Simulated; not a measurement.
# MgO: a line through an energy map

How does the energy of MgO (P6_3/mmc, No. 194; 4 atoms in the cell) vary with lattice constant a (and b), at lattice constant c = 4.080 Å?

Program: an electronic-structure code. Level of theory: DFT PBE, scalar-relativistic, plane waves, PAW. These are calculated values, not measurements.

## 1. The structure to begin with

Symmetry: P6_3/mmc, No. 194, hexagonal system. Conventional cell: a = 3.521 Å, b = 3.521 Å, c = 4.239 Å, α = 90.00°, β = 90.00°, γ = 120.00°. Mg (site symmetry -6m2) has 5 O at 2.03 to 2.12 Å as nearest neighbours. O (site symmetry -6m2) has 5 Mg at 2.03 to 2.12 Å as nearest neighbours.

Coordinates:

```cif
data_structure
_symmetry_space_group_name_H-M 'P 1'
_symmetry_Int_Tables_number 1
_cell_length_a 3.5209
_cell_length_b 3.5209
_cell_length_c 4.2387
_cell_angle_alpha 90.000
_cell_angle_beta 90.000
_cell_angle_gamma 120.000
_cell_volume 45.51
loop_
_atom_site_label
_atom_site_type_symbol
_atom_site_fract_x
_atom_site_fract_y
_atom_site_fract_z
_atom_site_occupancy
Mg1 Mg 0.66667 0.33333 0.75000 1
Mg2 Mg 0.33333 0.66667 0.25000 1
O1 O 0.66667 0.33333 0.25000 1
O2 O 0.33333 0.66667 0.75000 1
```

It goes back to a database entry, which need not be the stable form.

It is the result of an earlier relaxation at this level (volume 11.38 Å³/atom; gap on the mesh: 3.28 eV).

## 2. Plan of the line

The energy is mapped over the lattice constants a and c of the conventional cell.

- lattice constant a (and b): 9 values from 3.345 to 3.697 Å
- lattice constant c: 9 values from 4.027 to 4.451 Å

Nothing else is relaxed (symmetry fixes all fractional coordinates). Energies count from the relaxed crystal. Points are written as (first, second).

## 3. Point (3.345 Å, 4.080 Å)

The input, input.yaml:

```yaml
crystal:
  lattice:
    - [3.3449, 0.0, 0.0]
    - [-1.67245, 2.8967683731, 0.0]
    - [0.0, 0.0, 4.0797]
  atoms:
    - { symbol: Mg, position: [0.6666666667, 0.3333333333, 0.75] }
    - { symbol: Mg, position: [0.3333333333, 0.6666666667, 0.25] }
    - { symbol: O, position: [0.6666666667, 0.3333333333, 0.25] }
    - { symbol: O, position: [0.3333333333, 0.6666666667, 0.75] }
basis:
  ecutwfc: 520.0
kpoints:
  mp_grid: { grid: [9, 9, 6] }
hamiltonian:
  xc: pbe
scf:
  occupations: { method: gaussian, width: 0.05 }
output:
  forces: true
  stress: true
  eigenvalues: true
```

Command:

```console
$ dft run input.yaml --threads 1 --pin off --max-ram 2048MiB --backend cpu --events-out ev --progress --plain --runs-dir out
```

The log of the run, shortened:

```text
Warning: RAYON_NUM_THREADS=1 ignored (pool sized by the plan → 1); use --threads N
[...]
Pseudopotentials: kind: paw
Pseudopotential: Mg, paw, valence charge 10, recommended cutoff 420 eV (normal), Mg.paw
Pseudopotential: O, paw, valence charge 6, recommended cutoff 420 eV (normal), O.paw
Functional definition: PBE
[...]
Crystal: 4 atoms, lattice volume = 39.530 Å³
Basis set: ecut = 520 eV, 1059 PW (Γ), exchange–correlation on 50×50×64 points (8 copies of the dense FFT grid, shifted against one another)
Bands: 20, of which v1, the nominal top of the filled ones, is band 16 counted from 1 (15 counted from 0)
Symmetry: 24 space group operations
Space group: P63/mmc (ITA 194), of the structure as read, at distance tolerance 3.4e-5 Å
k-points: 48 of 486
[...]
SCF iter   1: F=—  HF=-4987.763433 eV  |F-HF|=—  |Δ(HF+E_count)|=         —  Δρ=1.48e-3  dr2=2.54e-4  ethr=1.77e-3  ⟨swp⟩=5.8  Hψ=4524  notcnv=0
[...]
SCF iter   6: F=-4987.763361 eV  HF=-4987.763361 eV  |F-HF|=4.02e-9  |Δ(HF+E_count)|=   5.60e-8  Δρ=4.14e-6  dr2=2.63e-9  ethr=9.86e-11  ⟨swp⟩=2.0  Hψ=3219  notcnv=0
[...]
SCF converged after 6 iterations
Free energy (F): -4987.763361 eV
[...]
E sigma→0 (E₀):  -4987.763361 eV
Fermi energy:    9.460885 eV
[...]
--- Forces (eV/Å), atoms counted from 1 ---
  atom   1  Mg     0.00000000     0.00000000     0.00000000
  atom   2  Mg     0.00000000    -0.00000000    -0.00000000
  atom   3  O      0.00000000     0.00000000    -0.00000000
  atom   4  O     -0.00000000    -0.00000000     0.00000000
[...]
--- Stress (GPa, compression-positive) ---
       24.130922       0.000000      -0.000000
        0.000000      24.130922       0.000000
       -0.000000       0.000000      21.367064
  P = ⅓ Tr σ = 23.2096 GPa (232.096 kbar)
--- Band table (eV; the first three rows and the last of 48) ---
  k-point 0: bands = ["-64.4750", "-64.4551", "-31.2855", "-31.2438", "-31.2438", "-31.2055", "-31.2055", "-31.1734", "-9.9906", "-8.3362", "3.3911", "5.5285", "5.5285", "6.4698", "6.4698", "7.4583", "11.4635", "17.7898", "20.4256", "20.8981"]
[...]
```

It took 2.4 s on 1 thread of Arm Neoverse V2, shared host; peak memory 0.31 GiB.

Energy on the map's scale: 97 meV/atom.

## 4. Point (3.389 Å, 4.080 Å)

input.yaml: that of step 3 with these lines changed.

```diff
@@ -2,4 +2,4 @@
   lattice:
-    - [3.3449, 0.0, 0.0]
-    - [-1.67245, 2.8967683731, 0.0]
+    - [3.3889, 0.0, 0.0]
+    - [-1.69445, 2.9348734909, 0.0]
     - [0.0, 0.0, 4.0797]
```

Command:

```console
$ dft run input.yaml --threads 1 --pin off --max-ram 2048MiB --backend cpu --events-out ev --progress --plain --runs-dir out
```

The log of the run, shortened:

```text
Warning: RAYON_NUM_THREADS=1 ignored (pool sized by the plan → 1); use --threads N
[...]
Pseudopotentials: kind: paw
Pseudopotential: Mg, paw, valence charge 10, recommended cutoff 420 eV (normal), Mg.paw
Pseudopotential: O, paw, valence charge 6, recommended cutoff 420 eV (normal), O.paw
Functional definition: PBE
[...]
Crystal: 4 atoms, lattice volume = 40.577 Å³
Basis set: ecut = 520 eV, 1107 PW (Γ), exchange–correlation on 54×54×64 points (8 copies of the dense FFT grid, shifted against one another)
Bands: 20, of which v1, the nominal top of the filled ones, is band 16 counted from 1 (15 counted from 0)
Symmetry: 24 space group operations
Space group: P63/mmc (ITA 194), of the structure as read, at distance tolerance 3.4e-5 Å
k-points: 48 of 486
[...]
SCF iter   1: F=—  HF=-4987.899190 eV  |F-HF|=—  |Δ(HF+E_count)|=         —  Δρ=1.46e-3  dr2=2.71e-4  ethr=1.77e-3  ⟨swp⟩=5.8  Hψ=4501  notcnv=0
[...]
SCF iter   6: F=-4987.899184 eV  HF=-4987.899184 eV  |F-HF|=5.26e-9  |Δ(HF+E_count)|=   7.24e-8  Δρ=4.54e-6  dr2=2.84e-9  ethr=1.54e-10  ⟨swp⟩=2.0  Hψ=3259  notcnv=0
[...]
SCF converged after 6 iterations
Free energy (F): -4987.899184 eV
[...]
E sigma→0 (E₀):  -4987.899184 eV
Fermi energy:    9.063706 eV
[...]
--- Forces (eV/Å), atoms counted from 1 ---
  atom   1  Mg     0.00000000     0.00000000     0.00000000
  atom   2  Mg     0.00000000    -0.00000000     0.00000000
  atom   3  O      0.00000000     0.00000000     0.00000000
  atom   4  O     -0.00000000    -0.00000000     0.00000000
[...]
--- Stress (GPa, compression-positive) ---
       17.618890       0.000000       0.000000
        0.000000      17.618890       0.000000
        0.000000       0.000000      18.607994
  P = ⅓ Tr σ = 17.9486 GPa (179.486 kbar)
--- Band table (eV; the first three rows and the last of 48) ---
  k-point 0: bands = ["-64.8677", "-64.8495", "-31.6697", "-31.6382", "-31.6382", "-31.6018", "-31.6018", "-31.5669", "-10.1810", "-8.5760", "3.2069", "5.2429", "5.2429", "6.2056", "6.2056", "7.1280", "10.9994", "17.2941", "20.0090", "20.2961"]
[...]
```

It took 2.4 s on 1 thread of Arm Neoverse V2, shared host; peak memory 0.31 GiB.

That is 63 meV/atom from the zero.

## 5. Point (3.433 Å, 4.080 Å)

input.yaml: that of step 4 with these lines changed.

```diff
@@ -2,4 +2,4 @@
   lattice:
-    - [3.3889, 0.0, 0.0]
-    - [-1.69445, 2.9348734909, 0.0]
+    - [3.4329, 0.0, 0.0]
+    - [-1.71645, 2.9729786087, 0.0]
     - [0.0, 0.0, 4.0797]
```

Command:

```console
$ dft run input.yaml --threads 1 --pin off --max-ram 2048MiB --backend cpu --events-out ev --progress --plain --runs-dir out
```

The log of the run, shortened:

```text
[...]
SCF converged after 6 iterations
Free energy (F): -4987.996724 eV
[...]
E sigma→0 (E₀):  -4987.996724 eV
Fermi energy:    8.680384 eV
[...]
--- Forces (eV/Å), atoms counted from 1 ---
  atom   1  Mg    -0.00000000    -0.00000000     0.00000000
  atom   2  Mg     0.00000000     0.00000000     0.00000000
  atom   3  O      0.00000000    -0.00000000     0.00000000
  atom   4  O      0.00000000     0.00000000     0.00000000
[...]
--- Stress (GPa, compression-positive) ---
       12.005660       0.000000       0.000000
       -0.000000      12.005660       0.000000
        0.000000       0.000000      15.985360
  P = ⅓ Tr σ = 13.3322 GPa (133.322 kbar)
--- Band table (eV; the first three rows and the last of 48) ---
  k-point 0: bands = ["-65.2486", "-65.2319", "-32.0422", "-32.0208", "-32.0208", "-31.9863", "-31.9863", "-31.9480", "-10.3644", "-8.8086", "3.0291", "4.9692", "4.9692", "5.9520", "5.9520", "6.8076", "10.5531", "16.8189", "19.6088", "19.7187"]
[...]
```

Wall time 2.4 s (1 thread of Arm Neoverse V2, shared host); peak memory 0.31 GiB.

Energy on the map's scale: 38 meV/atom.

## 6. Grid point (3.477 Å, 4.080 Å)

input.yaml: that of step 5 with these lines changed.

```diff
@@ -2,4 +2,4 @@
   lattice:
-    - [3.4329, 0.0, 0.0]
-    - [-1.71645, 2.9729786087, 0.0]
+    - [3.4769, 0.0, 0.0]
+    - [-1.73845, 3.0110837264, 0.0]
     - [0.0, 0.0, 4.0797]
```

Command:

```console
$ dft run input.yaml --threads 1 --pin off --max-ram 2048MiB --backend cpu --events-out ev --progress --plain --runs-dir out
```

The log of the run, shortened:

```text
[...]
SCF converged after 6 iterations
Free energy (F): -4988.060593 eV
[...]
E sigma→0 (E₀):  -4988.060593 eV
Fermi energy:    8.310283 eV
[...]
--- Forces (eV/Å), atoms counted from 1 ---
  atom   1  Mg     0.00000000     0.00000000    -0.00000000
  atom   2  Mg     0.00000000    -0.00000000     0.00000000
  atom   3  O     -0.00000000     0.00000000    -0.00000000
  atom   4  O     -0.00000000    -0.00000000     0.00000000
[...]
--- Stress (GPa, compression-positive) ---
        7.180277       0.000000       0.000000
        0.000000       7.180277       0.000000
        0.000000       0.000000      13.494492
  P = ⅓ Tr σ = 9.2850 GPa (92.850 kbar)
--- Band table (eV; the first three rows and the last of 48) ---
  k-point 0: bands = ["-65.6176", "-65.6025", "-32.4030", "-32.3917", "-32.3917", "-32.3589", "-32.3589", "-32.3167", "-10.5416", "-9.0346", "2.8571", "4.7069", "4.7069", "5.7082", "5.7082", "6.4966", "10.1240", "16.3630", "19.1645", "19.1645"]
[...]
```

It took 2.5 s on 1 thread of Arm Neoverse V2, shared host; peak memory 0.32 GiB.

That is 22 meV/atom from the zero.

## 7. The run at (3.609 Å, 4.080 Å)

input.yaml: that of step 6 with these lines changed.

```diff
@@ -2,4 +2,4 @@
   lattice:
-    - [3.4769, 0.0, 0.0]
-    - [-1.73845, 3.0110837264, 0.0]
+    - [3.6089, 0.0, 0.0]
+    - [-1.80445, 3.1253990797, 0.0]
     - [0.0, 0.0, 4.0797]
@@ -22 +22,5 @@
   eigenvalues: true
+  write_density: true
+  write_potential: true
+  elf: true
+  volumetric_format: npy
```

Command:

```console
$ dft run input.yaml --threads 1 --pin off --max-ram 2048MiB --backend cpu --events-out ev --progress --plain --runs-dir out
```

The log of the run, shortened:

```text
[...]
SCF converged after 6 iterations
Free energy (F): -4988.089168 eV
[...]
E sigma→0 (E₀):  -4988.089168 eV
Fermi energy:    7.275507 eV
[...]
--- Forces (eV/Å), atoms counted from 1 ---
  atom   1  Mg     0.00000000    -0.00000000     0.00000000
  atom   2  Mg     0.00000000     0.00000000    -0.00000000
  atom   3  O      0.00000000    -0.00000000     0.00000000
  atom   4  O     -0.00000000     0.00000000     0.00000000
[...]
--- Stress (GPa, compression-positive) ---
       -3.493221       0.000000      -0.000000
       -0.000000      -3.493221       0.000000
       -0.000000       0.000000       6.764498
  P = ⅓ Tr σ = -0.0740 GPa (-0.740 kbar)
--- Band table (eV; the first three rows and the last of 48) ---
  k-point 0: bands = ["-66.6601", "-66.6486", "-33.4397", "-33.4397", "-33.4218", "-33.4119", "-33.4119", "-33.3555", "-11.0389", "-9.6754", "2.3733", "3.9819", "3.9819", "5.0310", "5.0310", "5.6176", "8.9335", "15.1026", "17.6300", "17.6300"]
[...]
```

Run time: 3.7 s. Hardware: 1 thread of Arm Neoverse V2, shared host; peak memory 0.32 GiB.

Density in the ac plane at y = 0.333 (fractional), which holds Mg and O.

Values in e/Å³, 12 rows by 10 columns:
```
 0.11  0.13  0.14  0.12  0.10  0.18  0.63  0.83  0.25  0.11
 0.15  0.21  0.23  0.18  0.15  1.02  8.28 11.20  2.27  0.16
 0.18  0.26  0.28  0.22  0.18  2.33 18.40 24.52  5.31  0.22
 0.15  0.22  0.23  0.18  0.15  0.94  7.87 10.69  2.11  0.16
 0.11  0.13  0.14  0.12  0.10  0.19  0.74  0.97  0.28  0.11
 0.09  0.08  0.08  0.08  0.12  0.21  0.36  0.40  0.26  0.14
 0.11  0.06  0.06  0.09  0.20  0.54  1.20  1.38  0.73  0.27
 0.15  0.07  0.07  0.12  0.35  1.37  4.04  4.78  2.08  0.52
 0.18  0.08  0.08  0.14  0.44  2.05  5.99  6.89  3.21  0.67
 0.15  0.07  0.07  0.12  0.35  1.37  4.00  4.70  2.08  0.51
 0.11  0.06  0.06  0.09  0.20  0.54  1.18  1.36  0.73  0.27
 0.09  0.08  0.08  0.08  0.11  0.20  0.33  0.36  0.25  0.13
```
Columns run along a and rows up along c, over one cell in 10 and 12 even steps from the bottom left corner. Atoms in the plane (fractional): Mg at (0.67, 0.75), O at (0.67, 0.25).

ELF in the same plane.

Values, 12 rows by 10 columns:
```
0.15 0.34 0.37 0.23 0.07 0.05 0.16 0.19 0.07 0.04
0.28 0.54 0.56 0.41 0.09 0.21 0.39 0.37 0.32 0.04
0.33 0.60 0.62 0.47 0.09 0.30 0.31 0.25 0.40 0.06
0.29 0.55 0.57 0.41 0.09 0.21 0.41 0.39 0.34 0.04
0.15 0.34 0.37 0.22 0.07 0.05 0.14 0.17 0.07 0.04
0.08 0.12 0.13 0.09 0.13 0.28 0.35 0.36 0.32 0.18
0.15 0.05 0.04 0.10 0.38 0.70 0.82 0.83 0.76 0.51
0.29 0.03 0.02 0.17 0.61 0.81 0.76 0.72 0.82 0.72
0.33 0.03 0.03 0.19 0.66 0.81 0.53 0.39 0.78 0.77
0.29 0.03 0.03 0.17 0.60 0.80 0.74 0.69 0.81 0.72
0.15 0.05 0.04 0.10 0.39 0.70 0.80 0.81 0.75 0.51
0.08 0.11 0.13 0.09 0.12 0.27 0.33 0.34 0.30 0.16
```
Columns run along a and rows up along c, over one cell in 10 and 12 even steps from the bottom left corner. Atoms in the plane (fractional): Mg at (0.67, 0.75), O at (0.67, 0.25).

Both are smooth PAW fields of the valence electrons: close to the nuclei they are not physical.

Maxima of ELF outside the ion cores: 0.84 in the shell around O, 0.7 Å from O.

That is 15 meV/atom from the zero.

## 8. Point (3.653 Å, 4.080 Å)

input.yaml: that of step 7 with these lines changed.

```diff
@@ -2,4 +2,4 @@
   lattice:
-    - [3.6089, 0.0, 0.0]
-    - [-1.80445, 3.1253990797, 0.0]
+    - [3.653, 0.0, 0.0]
+    - [-1.8265, 3.1635908, 0.0]
     - [0.0, 0.0, 4.0797]
@@ -22,5 +22 @@
   eigenvalues: true
-  write_density: true
-  write_potential: true
-  elf: true
-  volumetric_format: npy
```

Command:

```console
$ dft run input.yaml --threads 1 --pin off --max-ram 2048MiB --backend cpu --events-out ev --progress --plain --runs-dir out
```

The log of the run, shortened:

```text
Warning: RAYON_NUM_THREADS=1 ignored (pool sized by the plan → 1); use --threads N
[...]
Pseudopotentials: kind: paw
Pseudopotential: Mg, paw, valence charge 10, recommended cutoff 420 eV (normal), Mg.paw
Pseudopotential: O, paw, valence charge 6, recommended cutoff 420 eV (normal), O.paw
Functional definition: PBE
[...]
Crystal: 4 atoms, lattice volume = 47.147 Å³
Basis set: ecut = 520 eV, 1263 PW (Γ), exchange–correlation on 60×60×64 points (8 copies of the dense FFT grid, shifted against one another)
Bands: 20, of which v1, the nominal top of the filled ones, is band 16 counted from 1 (15 counted from 0)
Symmetry: 24 space group operations
Space group: P63/mmc (ITA 194), of the structure as read, at distance tolerance 3.6e-5 Å
k-points: 48 of 486
[...]
SCF iter   1: F=—  HF=-4988.054993 eV  |F-HF|=—  |Δ(HF+E_count)|=         —  Δρ=1.47e-3  dr2=5.21e-4  ethr=1.77e-3  ⟨swp⟩=5.7  Hψ=4427  notcnv=0
[...]
SCF iter   6: F=-4988.055226 eV  HF=-4988.055226 eV  |F-HF|=1.62e-8  |Δ(HF+E_count)|=   1.30e-7  Δρ=1.26e-5  dr2=4.80e-8  ethr=3.13e-10  ⟨swp⟩=5.0  Hψ=3861  notcnv=0
[...]
SCF converged after 6 iterations
Free energy (F): -4988.055226 eV
[...]
E sigma→0 (E₀):  -4988.055226 eV
Fermi energy:    6.953429 eV
[...]
--- Forces (eV/Å), atoms counted from 1 ---
  atom   1  Mg     0.00000000    -0.00000000     0.00000000
  atom   2  Mg     0.00000000     0.00000000    -0.00000000
  atom   3  O      0.00000000     0.00000000     0.00000000
  atom   4  O      0.00000000     0.00000000    -0.00000000
[...]
--- Stress (GPa, compression-positive) ---
       -6.040418       0.000000      -0.000000
        0.000000      -6.040418      -0.000000
       -0.000000      -0.000000       4.749382
  P = ⅓ Tr σ = -2.4438 GPa (-24.438 kbar)
--- Band table (eV; the first three rows and the last of 48) ---
  k-point 0: bands = ["-66.9878", "-66.9773", "-33.7692", "-33.7692", "-33.7429", "-33.7429", "-33.7419", "-33.6812", "-11.1949", "-9.8780", "2.2213", "3.7586", "3.7586", "4.8211", "4.8211", "5.3410", "8.5659", "14.7144", "17.1566", "17.1566"]
[...]
```

Wall time 2.7 s (1 thread of Arm Neoverse V2, shared host); peak memory 0.32 GiB.

On the map this point reads 24 meV/atom.

## 9. Grid point (3.697 Å, 4.080 Å)

input.yaml: that of step 8 with these lines changed.

```diff
@@ -2,4 +2,4 @@
   lattice:
-    - [3.653, 0.0, 0.0]
-    - [-1.8265, 3.1635908, 0.0]
+    - [3.697, 0.0, 0.0]
+    - [-1.8485, 3.2016959178, 0.0]
     - [0.0, 0.0, 4.0797]
```

Command:

```console
$ dft run input.yaml --threads 1 --pin off --max-ram 2048MiB --backend cpu --events-out ev --progress --plain --runs-dir out
```

The log of the run, shortened:

```text
Warning: RAYON_NUM_THREADS=1 ignored (pool sized by the plan → 1); use --threads N
[...]
Pseudopotentials: kind: paw
Pseudopotential: Mg, paw, valence charge 10, recommended cutoff 420 eV (normal), Mg.paw
Pseudopotential: O, paw, valence charge 6, recommended cutoff 420 eV (normal), O.paw
Functional definition: PBE
[...]
Crystal: 4 atoms, lattice volume = 48.290 Å³
Basis set: ecut = 520 eV, 1299 PW (Γ), exchange–correlation on 60×60×64 points (8 copies of the dense FFT grid, shifted against one another)
Bands: 20, of which v1, the nominal top of the filled ones, is band 16 counted from 1 (15 counted from 0)
Symmetry: 24 space group operations
Space group: P63/mmc (ITA 194), of the structure as read, at distance tolerance 3.6e-5 Å
k-points: 48 of 486
[...]
SCF iter   1: F=—  HF=-4988.004053 eV  |F-HF|=—  |Δ(HF+E_count)|=         —  Δρ=1.51e-3  dr2=6.01e-4  ethr=1.77e-3  ⟨swp⟩=5.8  Hψ=4440  notcnv=0
[...]
SCF iter   6: F=-4988.004276 eV  HF=-4988.004276 eV  |F-HF|=1.97e-8  |Δ(HF+E_count)|=   2.36e-7  Δρ=7.43e-6  dr2=2.04e-8  ethr=3.13e-10  ⟨swp⟩=5.0  Hψ=3871  notcnv=0
[...]
SCF converged after 6 iterations
Free energy (F): -4988.004276 eV
[...]
E sigma→0 (E₀):  -4988.004276 eV
Fermi energy:    6.643148 eV
[...]
--- Forces (eV/Å), atoms counted from 1 ---
  atom   1  Mg     0.00000000     0.00000000     0.00000000
  atom   2  Mg     0.00000000    -0.00000000     0.00000000
  atom   3  O      0.00000000     0.00000000     0.00000000
  atom   4  O     -0.00000000    -0.00000000     0.00000000
[...]
--- Stress (GPa, compression-positive) ---
       -8.178828       0.000000       0.000000
        0.000000      -8.178828       0.000000
        0.000000       0.000000       2.847040
  P = ⅓ Tr σ = -4.5035 GPa (-45.035 kbar)
--- Band table (eV; the first three rows and the last of 48) ---
  k-point 0: bands = ["-67.3044", "-67.2948", "-34.0877", "-34.0877", "-34.0628", "-34.0628", "-34.0513", "-33.9957", "-11.3460", "-10.0750", "2.0740", "3.5444", "3.5444", "4.6188", "4.6188", "5.0729", "8.2133", "14.3421", "16.7023", "16.7023"]
[...]
```

Run time: 2.7 s. Hardware: 1 thread of Arm Neoverse V2, shared host; peak memory 0.33 GiB.

Energy on the map's scale: 36 meV/atom.

## 10. The line in numbers

```
lattice constant a (and b) (Å)  step  energy (meV/atom)  slope (meV/atom per Å)  pressure (GPa)  band gap on the k-mesh (eV)
                         3.345     3                 97                    −890            23.2                         4.00
                         3.389     4                 63                    −658            17.9                         3.87
                         3.433     5                 38                    −454            13.3                         3.75
                         3.477     6                 22                    −275             9.3                         3.63
                         3.521     –                 14                    −118             5.7                         3.52
                         3.565     –                 12                      19             2.6                         3.41
                         3.609     7                 15                     139            −0.1                         3.32
                         3.653     8                 24                     243            −2.4                         3.23
                         3.697     9                 36                     333            −4.5                         3.14
```

Energies count from the relaxed crystal. Rows without a step come from runs not printed here or follow by symmetry. Slopes come from the forces and the stress, not from differences of energies.

What this shows: The lowest point of the line is at 3.565 Å, 12 meV/atom from the zero. Energies and slopes round the minimum, fitted together, put the minimum at 3.5583 Å, with a curvature of about 3000 meV/atom per Å². The highest point, at 3.345 Å, lies 85 meV/atom above the lowest. This is one cut through a surface in two coordinates; the map's lowest point lies off it.
